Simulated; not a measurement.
**CaO: one candidate of a structure search**

Aim: relax a trial structure of CaO and see where it ends.

Program: an electronic-structure code. Level of theory: DFT PBE, scalar-relativistic, plane waves, PAW. These are calculated values, not measurements.

**1. The starting structure**

The structure is cubic, space group Pa-3 (No. 205). The conventional cell has a = 6.291 Å, b = 6.291 Å, c = 6.291 Å, α = 90.00°, β = 90.00°, γ = 90.00°. Ca (site symmetry 3) is surrounded by 4 O at 2.20 to 2.26 Å. O (site symmetry 3) is surrounded by 4 Ca at 2.20 to 2.26 Å.

As a file:

```
Ca O
1.0
     6.29126    0.00000    0.00000
     0.00000    6.29126    0.00000
     0.00000    0.00000    6.29126
Ca O
8 8
Direct
  0.85108 0.85108 0.85108
  0.64892 0.14893 0.35108
  0.35108 0.64892 0.14893
  0.14893 0.35108 0.64892
  0.35108 0.85108 0.64892
  0.64892 0.35108 0.85108
  0.85108 0.64892 0.35108
  0.14893 0.14893 0.14893
  0.64892 0.64892 0.64892
  0.35108 0.35108 0.35108
  0.14893 0.64892 0.85108
  0.85108 0.14893 0.64892
  0.64892 0.85108 0.14893
  0.85108 0.35108 0.14893
  0.14893 0.85108 0.35108
  0.35108 0.14893 0.85108
```

A structure generator made this guess: 4-connected net, two elements alternating (Pa-3, No. 205). Lengths come from tabulated atomic sizes and are only a guess.

**2. A first look at the guess**

Contents of input.yaml:

```yaml
crystal:
  lattice:
    - [6.29125919, 0.0, 0.0]
    - [0.0, 6.29125919, 0.0]
    - [0.0, 0.0, 6.29125919]
  atoms:
    - { symbol: Ca, position: [0.851075, 0.851075, 0.851075] }
    - { symbol: Ca, position: [0.648925, 0.148925, 0.351075] }
    - { symbol: Ca, position: [0.351075, 0.648925, 0.148925] }
    - { symbol: Ca, position: [0.148925, 0.351075, 0.648925] }
    - { symbol: Ca, position: [0.351075, 0.851075, 0.648925] }
    - { symbol: Ca, position: [0.648925, 0.351075, 0.851075] }
    - { symbol: Ca, position: [0.851075, 0.648925, 0.351075] }
    - { symbol: Ca, position: [0.148925, 0.148925, 0.148925] }
    - { symbol: O, position: [0.648925, 0.648925, 0.648925] }
    - { symbol: O, position: [0.351075, 0.351075, 0.351075] }
    - { symbol: O, position: [0.148925, 0.648925, 0.851075] }
    - { symbol: O, position: [0.851075, 0.148925, 0.648925] }
    - { symbol: O, position: [0.648925, 0.851075, 0.148925] }
    - { symbol: O, position: [0.851075, 0.351075, 0.148925] }
    - { symbol: O, position: [0.148925, 0.851075, 0.351075] }
    - { symbol: O, position: [0.351075, 0.148925, 0.851075] }
basis:
  ecutwfc: 420
kpoints:
  mp_grid: { grid: [4, 4, 4] }
hamiltonian:
  xc: pbe
scf:
  occupations: { method: gaussian, width: 0.1 }
  lower_state_search: "off"
output:
  forces: true
  stress: true
  eigenvalues: true
```

Launch:

```bash
dft run input.yaml --threads 1 --pin off --max-ram 2560MiB --backend cpu --events-out ev --progress --plain --runs-dir out
```

Output, shortened:

```text
Warning: RAYON_NUM_THREADS=1 ignored (pool sized by the plan → 1); use --threads N
[...]
Pseudopotentials: kind: paw
Pseudopotential: Ca, paw, valence charge 10, recommended cutoff 420 eV (normal), Ca.paw
Pseudopotential: O, paw, valence charge 6, recommended cutoff 420 eV (normal), O.paw
Functional definition: PBE
[...]
Crystal: 16 atoms, lattice volume = 249.008 Å³
Basis set: ecut = 420 eV, 4945 PW (Γ), exchange–correlation on 90×90×90 points (8 copies of the dense FFT grid, shifted against one another)
Bands: 80, of which v1, the nominal top of the filled ones, is band 64 counted from 1 (63 counted from 0)
Symmetry: 24 space group operations
Space group: Pa-3 (ITA 205), of the structure as read, at distance tolerance 6.3e-5 Å
[...]
E sigma→0 (E₀):  -19096.898956 eV
Fermi energy:    7.980635 eV
[...]
--- Forces (eV/Å), atoms counted from 1 ---
  atom   1  Ca    -0.14035490    -0.14035490    -0.14035490
  atom   2  Ca     0.14035490     0.14035490    -0.14035490
  atom   3  Ca    -0.14035490     0.14035490     0.14035490
  atom   4  Ca     0.14035490    -0.14035490     0.14035490
  atom   5  Ca    -0.14035490    -0.14035490     0.14035490
  atom   6  Ca     0.14035490    -0.14035490    -0.14035490
  atom   7  Ca    -0.14035490     0.14035490    -0.14035490
  atom   8  Ca     0.14035490     0.14035490     0.14035490
[...]
--- Stress (GPa, compression-positive) ---
        4.088759      -0.000000       0.000000
       -0.000000       4.088759       0.000000
        0.000000       0.000000       4.088759
  P = ⅓ Tr σ = 4.0888 GPa (40.888 kbar)
--- Band table (eV; the first three rows and the last of 11) ---
[...]
```

Run time: 12 s. Hardware: 1 thread of Arm Neoverse V1, shared host; peak memory 0.51 GiB.

The probe gives pressure 4.1 GPa, largest force 0.28 eV/Å, gap on this mesh 3.58 eV. A guess like this is first relaxed loosely on the coarse mesh.

(Continued in part 2 of 3.)
